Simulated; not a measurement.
# Rb2NaAlF6: one candidate structure, part 4 of 4

Where does Rb2NaAlF6 go from the start given, structure listed in a database for this formula (Fm-3m, No. 225)?

DFT r2SCAN, scalar-relativistic, plane waves, PAW.

### 6 Second relaxation

Contents of input.yaml:

```yaml
crystal:
  lattice:
    - [0.0, 4.1355764832, 4.1355764832]
    - [4.1355764832, 0.0, 4.1355764832]
    - [4.1355764832, 4.1355764832, 0.0]
  atoms:
    - { symbol: Rb, position: [0.75, 0.75, 0.75] }
    - { symbol: Rb, position: [0.25, 0.25, 0.25] }
    - { symbol: Na, position: [0.5, 0.5, 0.5] }
    - { symbol: Al, position: [0.0, 0.0, 0.0] }
    - { symbol: F, position: [0.7794849385, 0.2205150615, 0.2205150615] }
    - { symbol: F, position: [0.2205150615, 0.2205150615, 0.7794849385] }
    - { symbol: F, position: [0.2205150615, 0.7794849385, 0.7794849385] }
    - { symbol: F, position: [0.2205150615, 0.7794849385, 0.2205150615] }
    - { symbol: F, position: [0.7794849385, 0.2205150615, 0.7794849385] }
    - { symbol: F, position: [0.7794849385, 0.7794849385, 0.2205150615] }
basis:
  ecutwfc: 500
kpoints:
  mp_grid: { grid: [6, 6, 6] }
hamiltonian:
  xc: r2scan
scf:
  occupations: { method: gaussian, width: 0.02 }
output:
  forces: true
  stress: true
  eigenvalues: true
relax:
  adjacent_minimum: "off"
  f_tol: 0.01
  max_steps: 80
  cell: { stress_tol: 0.05 }
```

Started as:

```sh
$ dft run input.yaml --threads 1 --pin off --max-ram 2560MiB --backend cpu --events-out ev --progress --plain --runs-dir out
```

Standard output:

```text
Warning: RAYON_NUM_THREADS=1 ignored (pool sized by the plan → 1); use --threads N
Engine: dft, x86_64-unknown-linux-gnu
Pseudopotentials: kind: paw
Pseudopotential: Rb, paw, valence charge 9, recommended cutoff 500 eV (meta_gga), Rb.paw
Pseudopotential: Na, paw, valence charge 9, recommended cutoff 500 eV (meta_gga), Na.paw
Pseudopotential: Al, paw, valence charge 3, recommended cutoff 500 eV (meta_gga), Al.paw
Pseudopotential: F, paw, valence charge 7, recommended cutoff 500 eV (meta_gga), F.paw
Functional definition: r2SCAN
  parameter k0 = 0.174
  parameter k1 = 0.065
  parameter a1 = 4.9479
  exchange = r2scan_x(k0 = k0, k1 = k1, a1 = a1)
  correlation = r2scan_c
Crystal: 10 atoms, lattice volume = 141.461 Å³
Basis set: ecut = 500 eV, 3647 PW (Γ), exchange–correlation on 180×180×180 points (64 copies of the dense FFT grid, shifted against one another)
Bands: 46, of which v1, the nominal top of the filled ones, is band 36 counted from 1 (35 counted from 0)
Symmetry: 48 space group operations
Space group: Fm-3m (ITA 225), of the structure as read, at distance tolerance 5.2e-5 Å
k-points: 16 of 216
Non-local potential: Rb, projectors of the file, l = 0: 3, l = 1: 2, l = 2: 2
Non-local potential: Na, projectors of the file, l = 0: 3, l = 1: 2, l = 2: 1
Non-local potential: Al, projectors of the file, l = 0: 2, l = 1: 2, l = 2: 1
Non-local potential: F, projectors of the file, l = 0: 2, l = 1: 2, l = 2: 1
PAW form: soft (Blöchl's): semilocal exchange-correlation on the pseudo side does not see the compensation charge
PAW frozen core: Rb, regenerated for the run's functional (the file was generated under x = pbe(κ = 0.804, μ = 0.2195149727645171), c = pbe(β = 0.06672455060314922))
PAW frozen core: Na, regenerated for the run's functional (the file was generated under x = pbe(κ = 0.804, μ = 0.2195149727645171), c = pbe(β = 0.06672455060314922))
PAW frozen core: Al, regenerated for the run's functional (the file was generated under x = pbe(κ = 0.804, μ = 0.2195149727645171), c = pbe(β = 0.06672455060314922))
PAW frozen core: F, regenerated for the run's functional (the file was generated under x = pbe(κ = 0.804, μ = 0.2195149727645171), c = pbe(β = 0.06672455060314922))
PAW one-centre angular grid: Rb, 302 points (default); XC on 160 Gauss nodes
PAW one-centre angular grid: Na, 302 points (default); XC on 339 of its mesh's 2595 points in the sphere
PAW one-centre angular grid: Al, 302 points (default); XC on 160 Gauss nodes
PAW one-centre angular grid: F, 302 points (default); XC on 160 Gauss nodes
Initial density: superposition of atomic densities (neutral atoms: chi_scale 0, normalization atom), corrected by the library's trained network
Initial wavefunctions: pseudopotential atomic-orbital guess
Functional: x = r2scan, c = r2scan; τ floored in thin density (d = 2e-4 eV/Å³)
SCF iter   1: F=—  HF=-13460.545313 eV  |F-HF|=—  |Δ(HF+E_count)|=         —  Δρ=7.88e-3  dr2=7.20e-2  dr2_τ=2.39e-1  ethr=1.77e-3  ⟨swp⟩=7.9  Hψ=3365  notcnv=0  defer=4
preconditioner: auto → Resta (q_TF=auto, 2.438 Å⁻¹)  ε∞=2.6  [insulator: Δε(μ)=8.347 eV  Ē_g=20.757 eV  σ=0.020 eV  W_gap=1.00  n_scr=26 (ndim 8)  ℏωp=26.1 eV  f_vac=0.038  D(μ)=0.00/eV (n_scr^D=0)  ε∞_Penn≈2.6]
SCF iter   2: F=—  HF=-13460.765463 eV  |F-HF|=—  |Δ(HF+E_count)|=   2.20e-1  Δρ=3.67e-3  dr2=9.58e-3  dr2_τ=1.83e-3  ethr=1.00e-4  ⟨swp⟩=3.0  Hψ=1578  notcnv=0  defer=67
SCF iter   3: F=—  HF=-13460.764254 eV  |F-HF|=—  |Δ(HF+E_count)|=   1.21e-3  Δρ=1.24e-3  dr2=1.24e-3  dr2_τ=2.25e-4  ethr=1.33e-5  ⟨swp⟩=2.1  Hψ=1080  notcnv=0  defer=67
SCF iter   4: F=—  HF=-13460.764003 eV  |F-HF|=—  |Δ(HF+E_count)|=   2.51e-4  Δρ=2.44e-4  dr2=3.79e-5  dr2_τ=6.90e-6  ethr=1.73e-6  ⟨swp⟩=3.0  Hψ=1310  notcnv=0  defer=67
SCF iter   5: F=—  HF=-13460.764140 eV  |F-HF|=—  |Δ(HF+E_count)|=   1.37e-4  Δρ=4.87e-5  dr2=2.28e-6  dr2_τ=4.49e-7  ethr=5.26e-8  ⟨swp⟩=2.0  Hψ=1226  notcnv=0  defer=67
SCF iter   6: F=-13460.764140 eV  HF=-13460.764140 eV  |F-HF|=1.17e-7  |Δ(HF+E_count)|=   5.37e-7  Δρ=1.01e-5  dr2=7.53e-8  dr2_τ=1.98e-8  ethr=1.39e-10  ⟨swp⟩=10.1  Hψ=4375  notcnv=0
SCF 1 converged in 6 iterations: F = -13460.764140 eV  dr2 = 7.53e-8
relax step   1: F+E_penalty+E_count = -13460.76414033 eV  Δ(F+E_penalty+E_count) = +0.000e0 eV  max|allowed force component| = 1.309e-3 eV/Å  Δτ_max = 0.0000 Å  P = +0.024 GPa  Ω = 141.461 Å³  (6 SCF iters, dr2 threshold 1.00e-7 eV, accepted)
Initial density: handed on by an earlier stage of this run
Initial wavefunctions: pseudopotential atomic-orbital guess (no wavefunctions were taken with the density)
iter 1 solved again at ethr=1.09e-7 eV; its pass at ethr=3.10e-3 eV (dr2=7.83e-5 eV) is discarded
SCF iter   1: F=—  HF=-13460.764026 eV  |F-HF|=—  |Δ(HF+E_count)|=         —  Δρ=1.03e-5  dr2=7.50e-8  dr2_τ=2.01e-8  ethr=1.09e-7  ⟨swp⟩=3.9  Hψ=5677  notcnv=0
preconditioner: auto → Resta (q_TF=auto, 2.438 Å⁻¹)  ε∞=2.6  [insulator: Δε(μ)=8.155 eV  Ē_g=20.559 eV  σ=0.020 eV  W_gap=1.00  n_scr=26 (ndim 8)  ℏωp=26.1 eV  f_vac=0.040  D(μ)=0.00/eV (n_scr^D=0)  ε∞_Penn≈2.6]
SCF iter   2: F=—  HF=-13460.764140 eV  |F-HF|=—  |Δ(HF+E_count)|=   1.14e-4  Δρ=6.06e-6  dr2=2.96e-8  dr2_τ=6.84e-9  ethr=1.04e-10  ⟨swp⟩=2.6  Hψ=1371  notcnv=0
SCF iter   3: F=—  HF=-13460.764140 eV  |F-HF|=—  |Δ(HF+E_count)|=   5.03e-8  Δρ=1.15e-6  dr2=9.74e-10  dr2_τ=1.21e-10  ethr=4.11e-11  ⟨swp⟩=2.0  Hψ=1296  notcnv=0
SCF iter   4: F=-13460.764140 eV  HF=-13460.764140 eV  |F-HF|=1.64e-11  |Δ(HF+E_count)|=  1.84e-10  Δρ=2.54e-7  dr2=8.24e-11  dr2_τ=1.85e-11  ethr=1.00e-12  ⟨swp⟩=3.5  Hψ=3244  notcnv=0
SCF 2 converged in 4 iterations: F = -13460.764140 eV  dr2 = 8.24e-11
relax step   2: F+E_penalty+E_count = -13460.76414034 eV  Δ(F+E_penalty+E_count) = -1.425e-8 eV  max|allowed force component| = 1.332e-3 eV/Å  Δτ_max = 0.0000 Å  P = +0.024 GPa  Ω = 141.461 Å³  stress off target by 2.39e-2 GPa  SCF on the basis re-selected at this cell (its energy is not comparable with the rows above)  (4 SCF iters)
basis re-selected at this cell: Δ(F+E_penalty+E_count) = -1.425e-8 eV, ΔP = +0.000 GPa vs the last step (what re-selecting the basis moved, of the pressure what is left beyond the Pulay correction that the steps carried, after the strain that the cell walked since its last selection, with what the two solves' SCF thresholds leave and, on support functions, any second-order correction that the steps lacked; it is no measure of the basis error at this ecutwfc). This SCF's stress stands 2.39e-2 GPa from its target on what of the cell is left free (relax.cell.stress_tol is 5.00e-2 GPa) and its largest allowed force component is 1.33e-3 eV/Å (relax.f_tol is 1.00e-2 eV/Å): within both
SCF converged after 4 iterations
Free energy (F): -13460.764140 eV
Harris-Foulkes:  -13460.764140 eV  (|F-HF|=1.64e-11)
Internal energy: -13460.764140 eV  (E = F + TS)
E sigma→0 (E₀):  -13460.764140 eV
Fermi energy:    5.856833 eV
--- Per-component energies (eV) ---
  E_band       = -558.286949
  E_kinetic    = 1794.871130
  E_local      = -5678.931579  (includes V_loc(G=0)·N_el)
  E_nonlocal   = 905.271522
  E_hartree    = 1995.712183
  E_xc         = -806.253712
  E_vxc        = -1097.065226  (∫ρ·V_xc dr)
  E_paw        = -7229.458286  (= ΣΔE_a)
  E_vpaw       = -548.696602  (= ΣTr[D̂ρ^β])
  E_aug_tail   = 0.005993  (compensation charges beyond the density's cutoff)
  E_vtau       = 74.833488  (kinetic-family band-sum trace: ∫τ·v_τ [+ j·A + Jᵃ·Aᵃ] dr)
  E_ewald      = -4441.412812
  E_core_change = -0.568579  (= ΣΔE_core)
  E_smearing   = -0.000000  (= −TS)
  E_closure    = -0.000000  (closes the sum)
  Σ components = -13460.764140   (vs F -13460.764140, Δ=0.00e0)
--- Forces (eV/Å), atoms counted from 1 ---
  atom   1  Rb     0.00000000     0.00000000    -0.00000000
  atom   2  Rb     0.00000000    -0.00000000    -0.00000000
  atom   3  Na     0.00000000    -0.00000000    -0.00000000
  atom   4  Al     0.00000000     0.00000000    -0.00000000
  atom   5  F      0.00133177    -0.00000000    -0.00000000
  atom   6  F     -0.00000000     0.00000000     0.00133177
  atom   7  F     -0.00133177     0.00000000    -0.00000000
  atom   8  F      0.00000000     0.00133177    -0.00000000
  atom   9  F     -0.00000000    -0.00133177     0.00000000
  atom  10  F      0.00000000    -0.00000000    -0.00133177
  max |Σ_I F_I| component: 2.39e-18 eV/Å
--- Stress (GPa, compression-positive) ---
        0.023918      -0.000000       0.000000
        0.000000       0.023918      -0.000000
        0.000000       0.000000       0.023918
  P = ⅓ Tr σ = 0.0239 GPa (0.239 kbar)
--- Band table (eV; the first three rows and the last of 16) ---
  k-point 0: bands = ["-47.4843", "-21.2337", "-21.0321", "-19.6427", "-19.2353", "-19.2353", "-19.2353", "-18.9072", "-18.9072", "-17.8383", "-17.8383", "-17.8383", "-5.0647", "-5.0647", "-5.0647", "-4.7175", "-4.7175", "-4.7175", "-2.4697", "-0.7675", "-0.7675", "-0.7675", "0.3067", "0.3067", "0.3067", "0.5182", "0.5182", "1.0993", "1.0993", "1.0993", "1.4177", "1.4177", "1.4177", "1.7795", "1.7795", "1.7795", "9.9341", "12.2183", "12.2183", "12.8865", "12.8865", "12.8865", "15.0465", "15.0465", "15.0465", "16.6520"]
  k-point 1: bands = ["-47.4843", "-21.2120", "-21.0370", "-19.6757", "-19.2224", "-19.2198", "-19.2198", "-18.9287", "-18.9287", "-17.8452", "-17.8332", "-17.8332", "-5.0235", "-5.0235", "-4.9759", "-4.7189", "-4.7189", "-4.6757", "-2.3978", "-0.8612", "-0.7417", "-0.7417", "0.1930", "0.2818", "0.2818", "0.4894", "0.4894", "1.0577", "1.0577", "1.1236", "1.2527", "1.3951", "1.3951", "1.7384", "1.7384", "1.7522", "10.2890", "12.4459", "12.4459", "12.9208", "13.1254", "13.1254", "15.0579", "15.0579", "15.1204", "16.4871"]
  k-point 2: bands = ["-47.4843", "-21.1581", "-21.0562", "-19.7389", "-19.2006", "-19.1798", "-19.1798", "-18.9805", "-18.9805", "-17.8592", "-17.8232", "-17.8232", "-4.9219", "-4.9219", "-4.7741", "-4.7397", "-4.7397", "-4.5990", "-2.2367", "-1.0626", "-0.6831", "-0.6831", "-0.0426", "0.2261", "0.2261", "0.4197", "0.4197", "0.9274", "0.9806", "0.9806", "1.1795", "1.3505", "1.3505", "1.6635", "1.6635", "1.6902", "11.1747", "12.8381", "13.0340", "13.0340", "13.6994", "13.6994", "14.9602", "14.9602", "15.2982", "15.5673"]
  k-point 15: bands = ["-47.4843", "-21.0979", "-21.0687", "-19.7775", "-19.2327", "-19.2062", "-19.2035", "-18.9759", "-18.9369", "-17.8373", "-17.8366", "-17.8345", "-4.8386", "-4.8014", "-4.7576", "-4.6657", "-4.5713", "-4.5097", "-2.0835", "-0.9117", "-0.8054", "-0.7282", "-0.2749", "-0.0194", "0.1387", "0.1739", "0.4465", "0.9144", "0.9511", "1.0389", "1.0945", "1.1456", "1.2279", "1.4573", "1.5561", "1.7023", "12.7412", "12.7475", "13.3388", "13.4954", "13.7519", "14.4508", "14.7426", "15.2736", "15.4160", "15.5202"]
--- Relaxed structure (1 steps of the walk, 1 accepted, 1 SCFs on fresh bases) ---
  F+E_penalty+E_count = -13460.76414034 eV   max|allowed force component| = 1.332e-3 eV/Å   (the final SCF, on the basis selected at the relaxed cell)
  cell:  # Å, volume = 141.4615 Å³
    - [0.0, 4.1355764832, 4.1355764832]
    - [4.1355764832, 0.0, 4.1355764832]
    - [4.1355764832, 4.1355764832, 0.0]
  atoms:
    - { symbol: Rb, position: [0.75, 0.75, 0.75] }
    - { symbol: Rb, position: [0.25, 0.25, 0.25] }
    - { symbol: Na, position: [0.5, 0.5, 0.5] }
    - { symbol: Al, position: [0.0, 0.0, 0.0] }
    - { symbol: F, position: [0.7794849385, 0.2205150615, 0.2205150615] }
    - { symbol: F, position: [0.2205150615, 0.2205150615, 0.7794849385] }
    - { symbol: F, position: [0.2205150614999999, 0.7794849385000001, 0.7794849385] }
    - { symbol: F, position: [0.2205150615, 0.7794849385, 0.2205150615] }
    - { symbol: F, position: [0.7794849385000001, 0.2205150614999999, 0.7794849385] }
    - { symbol: F, position: [0.7794849385000001, 0.7794849385000001, 0.2205150614999999] }
```

It took 39 s on 1 thread of Intel Xeon Platinum 8259CL at 2.50GHz (Skylake/Cascade Lake), shared host; peak memory 0.87 GiB.

Step by step:

```
step  energy from step 1 (eV/cell)  largest force component (eV/Å)  pressure (GPa)  volume (Å³)
   1                        0.0000                          0.0013            0.02       141.46
   2                        0.0000                          0.0013            0.02       141.46
```

Step 1 is the start. Step 2 repeats the geometry before it on a plane-wave basis chosen anew for that cell, so its energy need not be comparable with the rows above.

Lengths and angles in the start's conventional setting:

|  | before | after | change |
| --- | --- | --- | --- |
| a (Å) | 8.271 | 8.271 | 0.0 % |
| b (Å) | 8.271 | 8.271 | 0.0 % |
| c (Å) | 8.271 | 8.271 | 0.0 % |
| volume (Å³/atom) | 14.15 | 14.15 | 0.0 % |
| shortest distance (Å) | 1.824 | 1.824 | 0.0 % |
| space group (0.01 Å) | Fm-3m | Fm-3m | same |

Forces and stress were held to the start's 48 operations: a distortion of lower symmetry was not tested.

### 7 Variant: ecutrho_ratio 8, mixing.algorithm anderson, mixing.beta 0.1, mixing.ndim 4

Edit input.yaml of step 6 so:

```diff
@@ -18,2 +18,3 @@
   ecutwfc: 500
+  ecutrho_ratio: 8
 kpoints:
@@ -24,10 +25,6 @@
   occupations: { method: gaussian, width: 0.02 }
+  mixing: { algorithm: anderson, beta: 0.1, ndim: 4 }
 output:
   forces: true
+  eigenvalues: true
   stress: true
-  eigenvalues: true
-relax:
-  adjacent_minimum: "off"
-  f_tol: 0.01
-  max_steps: 80
-  cell: { stress_tol: 0.05 }
```

Started as:

```sh
$ dft run input.yaml --threads 1 --pin off --max-ram 2560MiB --backend cpu --events-out ev --progress --plain --runs-dir out
```

Standard output (excerpt; [...] marks lines left out):

```text
Warning: RAYON_NUM_THREADS=1 ignored (pool sized by the plan → 1); use --threads N
[...]
[... 4 set-up lines as earlier in the session ...]
[...]
  atom   5  F      0.00134849    -0.00000000    -0.00000000
  atom   6  F     -0.00000000    -0.00000000     0.00134849
  atom   7  F     -0.00134849     0.00000000     0.00000000
  atom   8  F      0.00000000     0.00134849     0.00000000
[...]
--- Stress (GPa, compression-positive) ---
        0.023914       0.000000       0.000000
       -0.000000       0.023914      -0.000000
        0.000000       0.000000       0.023914
  P = ⅓ Tr σ = 0.0239 GPa (0.239 kbar)
--- Band table (eV; the first three rows and the last of 16) ---
[...]
```

Wall time 38 s (1 thread of Intel Xeon Platinum 8259CL at 2.50GHz (Skylake/Cascade Lake), shared host); peak memory 1.7 GiB.

```
    run     ending  energy change  pressure (GPa)  gap (eV)  force (eV/Å)  cycles  time
 step 6  converged              0             0.0      8.15          0.00       -  39 s
variant  converged   0.0 meV/atom             0.0      8.15          0.00      15  38 s
```

Changing the numerical grids and mixing hardly moves the energy: 0.0 meV/atom.

### 8 Results

What follows sums up all 4 parts. Changes of volume or cell count from the first structure of part 1.

Formation energies count from the elements, computed with the same settings in runs not shown here.

| quantity | value |
| --- | --- |
| cell (conventional) | a = 8.271 Å, b = 8.271 Å, c = 8.271 Å, α = 90.00°, β = 90.00°, γ = 90.00° |
| space group | Fm-3m (No. 225) |
| volume | 14.15 Å³/atom |
| gap on the mesh | 8.15 eV |
| formation energy from the elements | -3.461 eV/atom |

In words: The space group stayed Fm-3m, and from the first guess the volume went from 15.08 to 14.15 Å³/atom. With -3.46 eV/atom it lies under the elements, which doesn't yet make it stable against other compounds of them.

The gaps are Kohn-Sham values of a semilocal functional, not quasiparticle or optical gaps. Such gaps usually fall short of the measured ones.
